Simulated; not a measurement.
# GeH4+ (doublet): one geometry, many settings at scale of all distances = 2.387

What do other methods and options give for GeH4+ (doublet) at this geometry, and how long do they take?

Computed with an electronic-structure code, Gaussian basis. Level: the settings change from run to run.

13 further runs of the same task are left out: 10 that didn't finish, 3 set aside as unsound or not needed.

**1. What is computed**

The geometry derives from a PBE0/def2-TZVP stationary point (not a proven minimum). All distances are scaled together. No spin-orbit coupling is included. The filled d shell of Ge may be among the frozen orbitals whatever the setting's name suggests; the logs give the count.

5 atoms, charge 1, spin multiplicity 2.

Atoms are counted from 1 here; the program's logs count them from 0.

No contacts short enough for the rule that draws bonds.

**2. CISD/6-31G**

in.yaml

```yaml
crystal:
  periodic: [false, false, false]
  atoms:
    - {symbol: Ge, position_ang: [0.000000, 0.000000, 0.000000]}
    - {symbol: H, position_ang: [1.339831, 2.467980, 2.464795]}
    - {symbol: H, position_ang: [-1.360262, -2.457869, 2.463706]}
    - {symbol: H, position_ang: [-1.334867, 2.460561, -2.474884]}
    - {symbol: H, position_ang: [1.355299, -2.470671, -2.453616]}
basis:
  gaussian: {orbitals: 6-31G}
total_charge: 1
magnetization: {spin_polarized: false, initial_magnetization: 1}
correlation: {active_space: {ras: {orbitals: [3, 1, 19], electrons: 7, max_holes: 2, max_particles: 2}, fixed_orbitals: true}}
accuracy: high
```

Launch:

```
$ dft run in.yaml --threads 1 --pin off --events-out ev --progress --plain --max-ram 2393MiB
```

Output:

```text
Functional definition: HF
  name "HF"
  cite "Fock, Z. Phys. 61, 126 (1930) doi:10.1007/BF01340294"
  parent pbe
  exchange = exact_x
  correlation = 0
587 factors; integrals over basis functions are off by at most 6.9e-9 eV
mean field evaluation 1: about -56497.7984 eV, gradient 7.8e0 eV
mean field evaluation 2: about -56497.8017 eV, gradient 7.8e0 eV
mean field evaluation 4: about -56498.6780 eV, gradient 1.3e0 eV
mean field evaluation 8: about -56498.7250 eV, gradient 1.2e-1 eV
mean field evaluation 16: about -56499.0092 eV, gradient 9.1e-1 eV
mean field evaluation 32: about -56500.8508 eV, gradient 3.1e-9 eV
mean field evaluation 64: about -56498.5424 eV, gradient 1.2e-8 eV
mean field evaluation 96: about -56498.5424 eV, gradient 2.1e-8 eV
mean field evaluation 128: about -56500.3238 eV, gradient 3.4e0 eV
mean field evaluation 160: about -56500.8508 eV, gradient 8.5e-5 eV
mean field evaluation 192: about -56500.9064 eV, gradient 9.8e-1 eV
mean field evaluation 224: about -56499.0393 eV, gradient 6.1e0 eV
mean field evaluation 256: about -56497.3217 eV, gradient 1.1e1 eV
mean field evaluation 288: about -56500.9635 eV, gradient 8.4e-2 eV
mean field evaluation 320: about -56498.7253 eV, gradient 2.7e-7 eV
mean field -56500.96390839 eV, -2076.3721259045 hartree, gradient 3.2e-8 eV, S^2 0.750000; 17 other end points of the search recorded, 0 dependent functions left out
reference -56500.96390839 eV, -2076.3721259045 hartree; 18, 17 occupied and 19, 20 virtual orbitals, 587 factors
state -56507.83469446 eV, -2076.6246226355 hartree
Total energy: -56507.83469446 eV, -2076.6246226355 hartree
```

Run time: 3.2 s. Hardware: 1 thread of Arm Neoverse V2, shared host.

From the report: 4,517 determinants.

**3. MRCISD+Q(relaxed)(5,4)/STO-3G**

in.yaml, as its differences from that of step 2:

```diff
@@ -9,6 +9,5 @@
 basis:
-  gaussian: {orbitals: 6-31G}
+  gaussian: {orbitals: STO-3G, fitting: {mean_field: def2-universal-jkfit}}
 total_charge: 1
 magnetization: {spin_polarized: false, initial_magnetization: 1}
-correlation: {active_space: {ras: {orbitals: [3, 1, 19], electrons: 7, max_holes: 2, max_particles: 2}, fixed_orbitals: true}}
-accuracy: high
+correlation: {method: fic_mrcisd_q_relaxed, electrons: valence, active_space: {window: {electrons: 5, orbitals: 4}}}
```

Same command.

Output, cut to the lines that bear on the results:

```text
Functional definition: HF
  name "HF"
  cite "Fock, Z. Phys. 61, 126 (1930) doi:10.1007/BF01340294"
  parent pbe
[...]
338 factors; integrals over basis functions are off by at most 1.6e-2 eV
[...]
mean field -55860.07664402 eV, -2052.8199533479 hartree, gradient 1.4e-6 eV, S^2 0.750000; 22 other end points of the search recorded, 0 dependent functions left out
reference -55857.59346450 eV, -2052.7286981836 hartree; 18, 17 occupied and 4, 5 virtual orbitals, 338 factors
state -55868.90827900 eV, -2053.1445099471 hartree
contracted CI cycle   1: correlation 0.00000000 eV, 0.0000000000 hartree, residual 7.16e0 eV
contracted CI cycle   2: correlation -5.08229880 eV, -0.1867710359 hartree, residual 3.45e0 eV
contracted CI cycle   3: correlation -5.65959419 eV, -0.2079862504 hartree, residual 1.35e0 eV
contracted CI cycle   4: correlation -5.74523427 eV, -0.2111334652 hartree, residual 3.63e-1 eV
[...]
contracted CI cycle 295: correlation 6.67814394 eV, 0.2454172632 hartree, residual 7.10e0 eV
contracted CI cycle 296: correlation -9.49965583 eV, -0.3491059125 hartree, residual 4.54e-1 eV
contracted CI cycle 297: correlation 6.67814394 eV, 0.2454172632 hartree, residual 7.10e0 eV
contracted CI cycle 298: correlation -9.49965583 eV, -0.3491059125 hartree, residual 4.54e-1 eV
contracted CI cycle 299: correlation 6.67814394 eV, 0.2454172632 hartree, residual 7.10e0 eV
contracted CI cycle 300: correlation -9.49965583 eV, -0.3491059125 hartree, residual 4.54e-1 eV
state -55865.05253608 eV, -2053.0028140082 hartree; corrected -55887.18907756 eV, -2053.8163169030 hartree
state -55868.90827900 eV, -2053.1445099471 hartree; corrected -55879.35637113 eV, -2053.5284702511 hartree
[...]
the orbitals are reached from a further start. From the first start the search ends at -55868.90827823 eV, -2053.1445099190 hartree
WARN: 1 active orbitals are nearly empty or full. The corrections depend on them more than the energy does, and are more stable in an active space without them
Total energy: -55879.35637113 eV, -2053.5284702511 hartree
```

Run time: 8.5 s. Hardware: 1 thread of Arm Neoverse V2, shared host.

From the report: 12 determinants; active occupations 2.00, 1.00, 1.00, 1.00. The report marks this result as in doubt.

**4. BCCD on ROHF/6-31G**

in.yaml, as its differences from that of step 3:

```diff
@@ -9,5 +9,7 @@
 basis:
-  gaussian: {orbitals: STO-3G, fitting: {mean_field: def2-universal-jkfit}}
+  gaussian: {orbitals: 6-31G}
 total_charge: 1
 magnetization: {spin_polarized: false, initial_magnetization: 1}
-correlation: {method: fic_mrcisd_q_relaxed, electrons: valence, active_space: {window: {electrons: 5, orbitals: 4}}}
+correlation: {method: bccd, electrons: outside_noble_gas}
+accuracy: high
+scf: {lower_state_search: off}
```

Launched as before.

Output, cut to the lines that bear on the results:

```text
Functional definition: HF
  name "HF"
  cite "Fock, Z. Phys. 61, 126 (1930) doi:10.1007/BF01340294"
  parent pbe
[...]
587 factors; integrals over basis functions are off by at most 6.9e-9 eV
[...]
mean field -56500.85075859 eV, -2076.3679677259 hartree, gradient 1.8e-8 eV, S^2 0.750000; 0 other end points of the search recorded, 0 dependent functions left out
14 core orbitals not correlated: weight in the atoms' cores, before any rotation towards them, 1.000 or more for the frozen orbitals, at most 0.000 for the correlated occupied ones
reference -56500.85075859 eV, -2076.3679677259 hartree; 4, 3 occupied and 19, 20 virtual orbitals, 587 factors
second order -6.29610151 eV of doubles, -0.00014618 eV of singles
cycle   1  -4.78200567 eV  change    -1.9e0 eV  update   2.6e-1
[...]
cycle 101  -11.98108980 eV  change  -1.6e-10 eV  update  1.8e-10
WARN: these amplitudes may be one of several solutions (largest doubles amplitude 1.00, level shift 8.52 eV)
Total energy: -56512.83184838 eV, -2076.8082646549 hartree
Checks for a lower state left out: stability, starts, cluster_reference, orbital_swaps, neighbouring_geometries, increment
```

It took 1.6 s on 1 thread of Arm Neoverse V2, shared host.

From the report: correlation -11.9811 eV; largest double amplitude 1.00. The report flags that the cluster equations may have other roots.

**5. CASSCF(3,2)/cc-pVDZ**

in.yaml, as its differences from that of step 4:

```diff
@@ -9,7 +9,6 @@
 basis:
-  gaussian: {orbitals: 6-31G}
+  gaussian: {orbitals: cc-pVDZ, point_charges: [{charge: -0.50, position_ang: [5.954, 0.060, 0.757]}]}
 total_charge: 1
 magnetization: {spin_polarized: false, initial_magnetization: 1}
-correlation: {method: bccd, electrons: outside_noble_gas}
-accuracy: high
-scf: {lower_state_search: off}
+correlation: {active_space: {window: {electrons: 3, orbitals: 2}}}
+output: {forces: true}
```

The command is unchanged.

Output, cut to the lines that bear on the results:

```text
Functional definition: HF
  name "HF"
  cite "Fock, Z. Phys. 61, 126 (1930) doi:10.1007/BF01340294"
  parent pbe
[...]
509 factors; integrals over basis functions are off by at most 2.2e-4 eV
[...]
mean field -56510.47296747 eV, -2076.7215773801 hartree, gradient 1.9e-6 eV, S^2 0.750000; 22 other end points of the search recorded, 0 dependent functions left out
reference -56510.47296747 eV, -2076.7215773801 hartree; 18, 17 occupied and 29, 30 virtual orbitals, 509 factors
state -56510.47296747 eV, -2076.7215773801 hartree
[...]
Total energy: -56510.47296747 eV, -2076.7215773801 hartree
Atom 0 at     0.000000     0.000000     0.000000 Å, force     0.602737    -0.765397     0.745144 eV/Å
Atom 1 at     1.339831     2.467980     2.464795 Å, force    -0.355906    -0.634691    -0.719980 eV/Å
Atom 2 at    -1.360262    -2.457869     2.463706 Å, force     0.324964     0.666940    -0.669003 eV/Å
Atom 3 at    -1.334867     2.460561    -2.474884 Å, force     0.004493    -0.010613     0.010610 eV/Å
Atom 4 at     1.355299    -2.470671    -2.453616 Å, force    -0.383167     0.742790     0.651323 eV/Å
Dipole moment:     0.303653     0.026096     0.083038 e Å
```

It took 8.5 s on 1 thread of Arm Neoverse V2, shared host.

From the report: 2 determinants; active occupations 2.00, 1.00. With so small a space the active step adds no correlation: the energy is the mean field's.

**6. MRCISD+Q(relaxed)(5,6)/6-31G**

in.yaml, as its differences from that of step 5:

```diff
@@ -9,6 +9,5 @@
 basis:
-  gaussian: {orbitals: cc-pVDZ, point_charges: [{charge: -0.50, position_ang: [5.954, 0.060, 0.757]}]}
+  gaussian: {orbitals: 6-31G}
 total_charge: 1
 magnetization: {spin_polarized: false, initial_magnetization: 1}
-correlation: {active_space: {window: {electrons: 3, orbitals: 2}}}
-output: {forces: true}
+correlation: {method: fic_mrcisd_q_relaxed, electrons: valence, active_space: {window: {electrons: 5, orbitals: 6}}}
```

Same command.

Output, cut to the lines that bear on the results:

```text
Functional definition: HF
  name "HF"
  cite "Fock, Z. Phys. 61, 126 (1930) doi:10.1007/BF01340294"
  parent pbe
[...]
382 factors; integrals over basis functions are off by at most 5.6e-4 eV
[...]
mean field -56500.96382863 eV, -2076.3721229734 hartree, gradient 1.9e-6 eV, S^2 0.750000; 17 other end points of the search recorded, 0 dependent functions left out
reference -56499.14916452 eV, -2076.3054352974 hartree; 18, 17 occupied and 19, 20 virtual orbitals, 382 factors
state -56510.33751996 eV, -2076.7165997759 hartree
contracted CI cycle   1: correlation 0.00000000 eV, 0.0000000000 hartree, residual 3.36e1 eV
contracted CI cycle   2: correlation -4.37266310 eV, -0.1606924049 hartree, residual 3.35e0 eV
contracted CI cycle   3: correlation -4.50439749 eV, -0.1655335544 hartree, residual 9.89e-1 eV
contracted CI cycle   4: correlation -4.51543816 eV, -0.1659392917 hartree, residual 2.58e-1 eV
contracted CI cycle   5: correlation -4.51622503 eV, -0.1659682086 hartree, residual 5.64e-2 eV
contracted CI cycle   6: correlation -4.51626373 eV, -0.1659696310 hartree, residual 1.53e-2 eV
contracted CI cycle   7: correlation -4.51626638 eV, -0.1659697282 hartree, residual 5.99e-3 eV
contracted CI cycle   8: correlation -4.51626671 eV, -0.1659697404 hartree, residual 1.32e-3 eV
state -56510.33751996 eV, -2076.7165997759 hartree; corrected -56515.03119362 eV, -2076.8890891015 hartree
the orbitals are reached from a further start. From the first start the search ends at -56510.33751981 eV, -2076.7165997706 hartree
Total energy: -56515.03119362 eV, -2076.8890891015 hartree
```

It took 14 s on 1 thread of Arm Neoverse V2, shared host.

From the report: 152 determinants; active occupations 1.10, 1.02, 1.00, 0.99, 0.61, 0.28.

**7. CCSDT on UHF/def2-mTZVP**

in.yaml, as its differences from that of step 6:

```diff
@@ -9,5 +9,7 @@
 basis:
-  gaussian: {orbitals: 6-31G}
+  gaussian: {orbitals: def2-mTZVP}
 total_charge: 1
-magnetization: {spin_polarized: false, initial_magnetization: 1}
-correlation: {method: fic_mrcisd_q_relaxed, electrons: valence, active_space: {window: {electrons: 5, orbitals: 6}}}
+magnetization: {spin_polarized: true, initial_magnetization: 1}
+hamiltonian: {pseudopotentials: {relativity: scalar}}
+correlation: {method: ccsdt, electrons: outside_noble_gas}
+scf: {lower_state_search: off}
```

Same command.

Output, cut to the lines that bear on the results:

```text
Functional definition: HF
  name "HF"
  cite "Fock, Z. Phys. 61, 126 (1930) doi:10.1007/BF01340294"
  parent pbe
[...]
723 factors; integrals over basis functions are off by at most 2.3e-7 eV
[...]
mean field -56981.78697794 eV, -2094.0420477969 hartree, gradient 1.2e-6 eV, S^2 3.682364; 0 other end points of the search recorded, 0 dependent functions left out
14 core orbitals not correlated: weight in the atoms' cores, before any rotation towards them, 1.000 or more for the frozen orbitals, at most 0.000 for the correlated occupied ones
reference -56981.78697794 eV, -2094.0420477969 hartree; 4, 3 occupied and 30, 31 virtual orbitals, 723 factors
second order -0.23980178 eV of doubles, -0.00000000 eV of singles
cycle   1  -0.30956204 eV  change   -7.0e-2 eV  update   4.6e-2
[...]
cycle 245  -0.60821055 eV  change    5.2e-8 eV  update   8.2e-7
Total energy: -56982.39518849 eV, -2094.0643991224 hartree
Relativity: scalar
Checks for a lower state left out: stability, starts, cluster_reference, orbital_swaps, neighbouring_geometries, increment
```

Wall time 56 s (1 thread of Arm Neoverse V2, shared host).

From the report: ⟨S²⟩ of the determinant 3.682 (pure doublet: 0.75); correlation -0.6082 eV; T1 0.195; largest double amplitude 0.12. The determinant is far from a pure spin state, so its energy mixes those of several spin states (harmless only where they are near-degenerate, as at dissociation).

**8. CCSD/def2-TZVP**

in.yaml, as its differences from that of step 7:

```diff
@@ -9,7 +9,7 @@
 basis:
-  gaussian: {orbitals: def2-mTZVP}
+  gaussian: {orbitals: def2-TZVP}
 total_charge: 1
 magnetization: {spin_polarized: true, initial_magnetization: 1}
-hamiltonian: {pseudopotentials: {relativity: scalar}}
-correlation: {method: ccsdt, electrons: outside_noble_gas}
-scf: {lower_state_search: off}
+hamiltonian: {xc: {name: PBE0}}
+correlation: {method: ccsd, electrons: outside_noble_gas}
+scf: {omitted_lower_state_checks: [cluster_reference]}
```

Launched as before.

Output, cut to the lines that bear on the results:

```text
Functional definition: PBE0
  name "PBE0"
  cite "Adamo & Barone, J. Chem. Phys. 110, 6158 (1999) doi:10.1063/1.478522"
  cite "Perdew, Burke & Ernzerhof, Phys. Rev. Lett. 77, 3865 (1996) doi:10.1103/PhysRevLett.77.3865"
  parent pbe
[...]
515 factors; integrals over basis functions are off by at most 7.6e-4 eV
[...]
mean field -56555.49535982 eV, -2078.3761197817 hartree, gradient 1.7e-6 eV, S^2 2.728528; 25 other end points of the search recorded, 0 dependent functions left out
14 core orbitals not correlated: weight in the atoms' cores, before any rotation towards them, 1.000 or more for the frozen orbitals, at most 0.000 for the correlated occupied ones
reference -56518.87841787 eV, -2077.0304719849 hartree; 4, 3 occupied and 54, 55 virtual orbitals, 515 factors
second order -1.11425666 eV of doubles, -0.22621156 eV of singles
cycle   1  -1.58253655 eV  change   -2.5e-1 eV  update   5.2e-2
[...]
cycle  33  -1.73593987 eV  change   -9.6e-7 eV  update   7.9e-6
Total energy: -56520.61435774 eV, -2077.0942665984 hartree
Checks for a lower state left out: cluster_reference
```

Run time: 1.7 min. Hardware: 1 thread of Arm Neoverse V2, shared host.

From the report: ⟨S²⟩ of the determinant 2.729 (pure doublet: 0.75); correlation -1.7359 eV; T1 0.048; largest double amplitude 0.09. The determinant is far from a pure spin state, so its energy mixes those of several spin states (harmless only where they are near-degenerate, as at dissociation). The orbitals are Kohn-Sham ones, so correlation energy and T1 don't compare with those on Hartree-Fock orbitals.

**9. All runs side by side**

Where basis and cores are those of an earlier FCI/6-31G run (-56511.1626 eV), and the state is the same kind, the miss against it is given. † marks a result that the program doubts.

```csv
level,correlated,functions,energy (eV),from FCI (meV),time
CISD/6-31G,outside noble gas,37,-56507.8347,3327.9,3.2 s
"MRCISD+Q(relaxed)(5,4)/STO-3G †",valence,22,-55879.3564,,8.5 s
BCCD on ROHF/6-31G †,outside noble gas,37,-56512.8318,-1669.3,1.6 s
"CASSCF(3,2)/cc-pVDZ (beside a point charge)",,47,-56510.4730,,8.5 s
"MRCISD+Q(relaxed)(5,6)/6-31G",valence,37,-56515.0312,,14 s
CCSDT on UHF/def2-mTZVP (relativity set),outside noble gas,48,-56982.3952,,56 s
CCSD/def2-TZVP (on PBE0 orbitals),outside noble gas,72,-56520.6144,,1.7 min
```

**10. What came out**

| quantity | value |
| --- | --- |
| runs | 7 |
| quickest | BCCD on ROHF/6-31G †, 1.6 s |
| slowest | CCSD/def2-TZVP (on PBE0 orbitals), 1.7 min |

What this shows: Total energies in different bases, with other cores or another treatment of relativity can't be set against each other. CCSD/def2-TZVP (on PBE0 orbitals) took 62 times as long as BCCD on ROHF/6-31G †; the jobs differ in more than the method. Among the correlated runs with a miss given, it spans -1669 to +3328 meV.
